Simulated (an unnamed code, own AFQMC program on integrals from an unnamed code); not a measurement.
**GeHO (doublet): quantum Monte Carlo beside coupled cluster at angle O2–Ge1–H3 = 89.3°, cc-pVDZ**

Aim: compute GeHO (doublet) with auxiliary-field quantum Monte Carlo on the same integrals as coupled cluster, and set the energies side by side.

Computed with the unnamed code, Gaussian basis, and an in-house AFQMC program on its integrals; all values are calculated. Level: cc-pVDZ, frozen cores.

Plan: PBE (unrestricted); r2SCAN (unrestricted); PBE0 (unrestricted); B3LYP (unrestricted); wB97M-V (unrestricted); B2PLYP (unrestricted); CCSD(T) on UHF; CCSDT(Q) on UHF; Phaseless AFQMC, CISD trial on UHF; Phaseless AFQMC, single-determinant trial on UHF; Free-projection AFQMC, CISD trial on UHF.

11 further runs of the same task are left out: 3 that didn't finish, 8 set aside as unsound or not needed.

### 1 The geometry

The geometry derives from a PBE0/def2-TZVP stationary point (not a proven minimum). One angle is set to the value named; bond lengths are kept. No spin-orbit coupling is included. The filled d shell of Ge may be among the frozen orbitals whatever the setting's name suggests; the logs give the count.

3 atoms, charge 0, spin multiplicity 2.

Atoms are counted from 1 here; the program's logs count them from 0.

Bond lengths: Ge1–O2 1.651 Å, Ge1–H3 1.599 Å. Angles: O2–Ge1–H3 89.3°.

### 2 PBE (unrestricted)

in.yaml

```yaml
crystal:
  periodic: [false, false, false]
  atoms:
    - {symbol: Ge, position_ang: [0.000000, -0.101345, 0.277573]}
    - {symbol: O, position_ang: [0.000000, 0.369620, -1.305258]}
    - {symbol: H, position_ang: [0.000000, 1.436586, 0.714798]}
basis:
  gaussian: {orbitals: cc-pVDZ}
magnetization: {spin_polarized: true, initial_magnetization: 1}
hamiltonian: {xc: {name: PBE}}
output: {orbitals: {seedname: orbitals}}
```

Launch:

```console
dft run in.yaml --threads 1 --pin off --events-out ev --progress --plain --max-ram 1382MiB
```

Standard output:

```text
Functional definition: PBE
  name "PBE"
  cite "Perdew, Burke & Ernzerhof, Phys. Rev. Lett. 77, 3865 (1996) doi:10.1103/PhysRevLett.77.3865"
  parent pbe
  parameter kappa = 0.804
  parameter beta = 0.06672455060314922
  exchange = pbe_x(kappa = kappa, mu = beta*pi^2/3)
  correlation = pbe_c(beta = beta)
568 factors; their error is unknown
mean field evaluation 1: about -58557.2636 eV, gradient 5.0e1 eV
mean field evaluation 2: about -58379.6270 eV, gradient 1.4e2 eV
mean field evaluation 4: about -58564.9296 eV, gradient 2.4e1 eV
mean field evaluation 8: about -58568.1980 eV, gradient 2.3e-1 eV
mean field evaluation 16: about -58568.1834 eV, gradient 1.0e-4 eV
mean field -58568.18337866 eV, -2152.3410402253 hartree, gradient 2.9e-5 eV, S^2 0.755805; 0 other end points of the search recorded, 0 dependent functions left out
reference -58568.18340324 eV, -2152.3410411285 hartree; 21, 20 occupied and 25, 26 virtual orbitals, 568 factors
Total energy: -58568.18340324 eV, -2152.3410411285 hartree
```

Wall time 0.96 s (1 thread of Arm Neoverse V2, shared host).

From the report: ⟨S²⟩ of the determinant 0.756 (pure doublet: 0.75).

### 3 r2SCAN (unrestricted)

in.yaml: that of step 2 with these lines changed.

```diff
@@ -9,3 +9,2 @@
 magnetization: {spin_polarized: true, initial_magnetization: 1}
-hamiltonian: {xc: {name: PBE}}
-output: {orbitals: {seedname: orbitals}}
+hamiltonian: {xc: {name: r2SCAN}}
```

Same command.

Standard output:

```text
Functional definition: r2SCAN
  name "r2SCAN"
  cite "Furness, Kaplan, Ning, Perdew & Sun, J. Phys. Chem. Lett. 11, 8208 (2020) doi:10.1021/acs.jpclett.0c02405"
  cite "Furness, Kaplan, Ning, Perdew & Sun, J. Phys. Chem. Lett. 11, 9248 (2020) doi:10.1021/acs.jpclett.0c03077"
  parent r2scan
  parameter k0 = 0.174
  parameter k1 = 0.065
  parameter a1 = 4.9479
  exchange = r2scan_x(k0 = k0, k1 = k1, a1 = a1)
  correlation = r2scan_c
568 factors; their error is unknown
mean field evaluation 1: about -58567.7349 eV, gradient 4.6e1 eV
mean field evaluation 2: about -58413.5294 eV, gradient 1.3e2 eV
mean field evaluation 4: about -58575.9866 eV, gradient 1.7e1 eV
mean field evaluation 8: about -58577.4573 eV, gradient 8.2e-2 eV
mean field evaluation 16: about -58577.4460 eV, gradient 1.5e-4 eV
mean field -58577.44602569 eV, -2152.6814362252 hartree, gradient 5.0e-5 eV, S^2 0.765509; 0 other end points of the search recorded, 0 dependent functions left out
reference -58577.44603393 eV, -2152.6814365278 hartree; 21, 20 occupied and 25, 26 virtual orbitals, 568 factors
Total energy: -58577.44603393 eV, -2152.6814365278 hartree
```

Wall time 2.4 s (1 thread of Arm Neoverse V2, shared host).

From the report: ⟨S²⟩ of the determinant 0.766 (pure doublet: 0.75).

### 4 PBE0 (unrestricted)

in.yaml: that of step 3 with these lines changed.

```diff
@@ -9,2 +9,3 @@
 magnetization: {spin_polarized: true, initial_magnetization: 1}
-hamiltonian: {xc: {name: r2SCAN}}
+hamiltonian: {xc: {name: PBE0}}
+output: {orbitals: {seedname: orbitals}}
```

The command is unchanged.

Standard output:

```text
Functional definition: PBE0
  name "PBE0"
  cite "Adamo & Barone, J. Chem. Phys. 110, 6158 (1999) doi:10.1063/1.478522"
  cite "Perdew, Burke & Ernzerhof, Phys. Rev. Lett. 77, 3865 (1996) doi:10.1103/PhysRevLett.77.3865"
  parent pbe
  parameter a = 0.25
  parameter kappa = 0.804
  parameter beta = 0.06672455060314922
  exchange = (1 - a)*pbe_x(kappa = kappa, mu = beta*pi^2/3) + a*exact_x
  correlation = pbe_c(beta = beta)
503 factors; integrals over basis functions are off by at most 1.1e-3 eV
mean field evaluation 1: about -58560.4088 eV, gradient 4.4e1 eV
mean field evaluation 2: about -58442.7163 eV, gradient 1.3e2 eV
mean field evaluation 4: about -58568.9930 eV, gradient 6.5e0 eV
mean field evaluation 8: about -58569.2700 eV, gradient 3.0e-1 eV
mean field evaluation 16: about -58569.2900 eV, gradient 1.7e-3 eV
mean field -58569.28999258 eV, -2152.3817075366 hartree, gradient 3.8e-5 eV, S^2 0.764681; 0 other end points of the search recorded, 0 dependent functions left out
reference -58569.29001119 eV, -2152.3817082206 hartree; 21, 20 occupied and 25, 26 virtual orbitals, 503 factors
Total energy: -58569.29001119 eV, -2152.3817082206 hartree
```

Wall time 1.6 s (1 thread of Arm Neoverse V2, shared host).

From the report: ⟨S²⟩ of the determinant 0.765 (pure doublet: 0.75).

### 5 B3LYP (unrestricted)

in.yaml: that of step 4 with these lines changed.

```diff
@@ -9,3 +9,2 @@
 magnetization: {spin_polarized: true, initial_magnetization: 1}
-hamiltonian: {xc: {name: PBE0}}
-output: {orbitals: {seedname: orbitals}}
+hamiltonian: {xc: {name: B3LYP}}
```

Same command.

Standard output (excerpt; [...] marks lines left out):

```text
Functional definition: B3LYP
  name "B3LYP"
  cite "Stephens, Devlin, Chabalowski & Frisch, J. Phys. Chem. 98, 11623 (1994) doi:10.1021/j100096a001"
  cite "Becke, Phys. Rev. A 38, 3098 (1988) doi:10.1103/PhysRevA.38.3098"
  cite "Lee, Yang & Parr, Phys. Rev. B 37, 785 (1988) doi:10.1103/PhysRevB.37.785"
  cite "Vosko, Wilk & Nusair, Can. J. Phys. 58, 1200 (1980) doi:10.1139/p80-159"
[...]
503 factors; integrals over basis functions are off by at most 1.1e-3 eV
[...]
mean field -58580.00080203 eV, -2152.7753225239 hartree, gradient 6.1e-5 eV, S^2 0.762499; 0 other end points of the search recorded, 0 dependent functions left out
reference -58580.00097197 eV, -2152.7753287692 hartree; 21, 20 occupied and 25, 26 virtual orbitals, 503 factors
Total energy: -58580.00097197 eV, -2152.7753287692 hartree
```

Run time: 1.6 s. Hardware: 1 thread of Arm Neoverse V2, shared host.

From the report: ⟨S²⟩ of the determinant 0.762 (pure doublet: 0.75).

### 6 wB97M-V (unrestricted)

in.yaml: that of step 5 with these lines changed.

```diff
@@ -9,2 +9,3 @@
 magnetization: {spin_polarized: true, initial_magnetization: 1}
-hamiltonian: {xc: {name: B3LYP}}
+hamiltonian: {xc: {name: wB97M-V}}
+output: {orbitals: {seedname: orbitals}}
```

The command is unchanged.

Standard output (excerpt; [...] marks lines left out):

```text
Functional definition: wB97M-V
  name "wB97M-V"
  cite "Mardirossian & Head-Gordon, J. Chem. Phys. 144, 214110 (2016) doi:10.1063/1.4952647"
  cite "Becke, J. Chem. Phys. 107, 8554 (1997) doi:10.1063/1.475007"
  cite "Vydrov & Van Voorhis, J. Chem. Phys. 133, 244103 (2010) doi:10.1063/1.3521275"
  # Of w^i u^j: cxij and so on, Table III.
[...]
  gx(w, u) = 1 - cx + cx01*u + cx10*w
  gss(w, u) = css00 + css04*u^4 + css10*w + css20*w^2 + css43*w^4*u^3
  gos(w, u) = cos00 + cos10*w + (cos20 + cos21*u)*w^2 + (cos60 + cos61*u)*w^6
[...]
      + integral(e_c_pw_mod_opposite_spin*gos(b97_w_opposite, b97_u_opposite)) + vv10(b, c)
503 factors; integrals over basis functions are off by at most 1.1e-3 eV
127 factors; integrals over basis functions are off by at most 4.8e-6 eV
[...]
mean field -58574.86047057 eV, -2152.5864188269 hartree, gradient 3.9e-5 eV, S^2 0.764382; 0 other end points of the search recorded, 0 dependent functions left out
reference -58574.86049916 eV, -2152.5864198779 hartree; 21, 20 occupied and 25, 26 virtual orbitals, 503 factors
Total energy: -58574.86049916 eV, -2152.5864198779 hartree
```

It took 7.5 s on 1 thread of Arm Neoverse V2, shared host.

From the report: ⟨S²⟩ of the determinant 0.764 (pure doublet: 0.75).

### 7 B2PLYP (unrestricted)

in.yaml: that of step 6 with these lines changed.

```diff
@@ -9,3 +9,3 @@
 magnetization: {spin_polarized: true, initial_magnetization: 1}
-hamiltonian: {xc: {name: wB97M-V}}
-output: {orbitals: {seedname: orbitals}}
+hamiltonian: {xc: {name: B2PLYP}}
+correlation: {electrons: outside_noble_gas}
```

Same command.

Standard output (excerpt; [...] marks lines left out):

```text
Functional definition: B2PLYP
  name "B2PLYP"
  cite "Grimme, J. Chem. Phys. 124, 034108 (2006) doi:10.1063/1.2148954"
  cite "Becke, Phys. Rev. A 38, 3098 (1988) doi:10.1103/PhysRevA.38.3098"
  cite "Lee, Yang & Parr, Phys. Rev. B 37, 785 (1988) doi:10.1103/PhysRevB.37.785"
[...]
503 factors; integrals over basis functions are off by at most 1.1e-3 eV
[...]
mean field -58563.21894024 eV, -2152.1586004781 hartree, gradient 8.0e-6 eV, S^2 0.775592; 4 other end points of the search recorded, 0 dependent functions left out
15 core orbitals not correlated: weight in the atoms' cores, before any rotation towards them, 0.976 or more for the frozen orbitals, at most 0.025 for the correlated occupied ones
reference -58563.21904886 eV, -2152.1586044702 hartree; 6, 5 occupied and 25, 26 virtual orbitals, 503 factors
second order -8.61151376 eV of doubles, -0.00000000 eV of singles
Total energy: -58565.54415758 eV, -2152.2440506395 hartree
```

It took 3.2 s on 1 thread of Arm Neoverse V2, shared host.

From the report: ⟨S²⟩ of the determinant 0.776 (pure doublet: 0.75).

### 8 CCSD(T) on UHF

in.yaml: that of step 7 with these lines changed.

```diff
@@ -9,3 +9,2 @@
 magnetization: {spin_polarized: true, initial_magnetization: 1}
-hamiltonian: {xc: {name: B2PLYP}}
-correlation: {electrons: outside_noble_gas}
+correlation: {method: ccsd_t, electrons: outside_noble_gas, hamiltonian_folder: ham}
```

The command is unchanged.

Standard output (excerpt; [...] marks lines left out):

```text
Functional definition: HF
  name "HF"
  cite "Fock, Z. Phys. 61, 126 (1930) doi:10.1007/BF01340294"
  parent pbe
[...]
503 factors; integrals over basis functions are off by at most 1.1e-3 eV
[...]
mean field -58524.06148678 eV, -2150.7195906055 hartree, gradient 3.5e-6 eV, S^2 0.781216; 16 other end points of the search recorded, 0 dependent functions left out
determinant -58524.06148678 eV, -2150.7195906055 hartree, with singles and doubles -58531.23860322 eV, -2150.9833447699 hartree
determinant -58522.95263506 eV, -2150.6788410566 hartree, with singles and doubles -58530.96939199 eV, -2150.9734514397 hartree
determinant -58522.94480150 eV, -2150.6785531784 hartree, with singles and doubles -58531.07854562 eV, -2150.9774627615 hartree
determinant -58522.73798317 eV, -2150.6709527450 hartree, with singles and doubles -58529.27435890 eV, -2150.9111601224 hartree
[...]
determinant -58520.88477267 eV, -2150.6028485153 hartree, with singles and doubles -58527.17514539 eV, -2150.8340154488 hartree
determinant -58524.06148678 eV, -2150.7195906055 hartree, with singles and doubles -58531.27794208 eV, -2150.9847904464 hartree
determinant -58522.95263506 eV, -2150.6788410566 hartree, with singles and doubles -58531.11163734 eV, -2150.9786788600 hartree
determinant -58522.94480150 eV, -2150.6785531784 hartree, with singles and doubles -58531.14367583 eV, -2150.9798562527 hartree
15 core orbitals not correlated: weight in the atoms' cores, before any rotation towards them, 0.975 or more for the frozen orbitals, at most 0.026 for the correlated occupied ones
reference -58524.06148678 eV, -2150.7195906055 hartree; 6, 5 occupied and 25, 26 virtual orbitals, 503 factors
second order -6.16556902 eV of doubles, -0.00000000 eV of singles
cycle   1  -7.21645565 eV  change   -3.5e-7 eV  update   1.6e-6
perturbative correction -0.24678585 eV, -0.0090692129 hartree
Total energy: -58531.52472828 eV, -2150.9938596719 hartree
```

Run time: 12 s. Hardware: 1 thread of Arm Neoverse V2, shared host.

From the report: ⟨S²⟩ of the determinant 0.781 (pure doublet: 0.75); correlation -7.4632 eV; T1 0.078; largest double amplitude 0.09.

This run also writes the integrals to the folder ham.

[end of part 1 of 2]
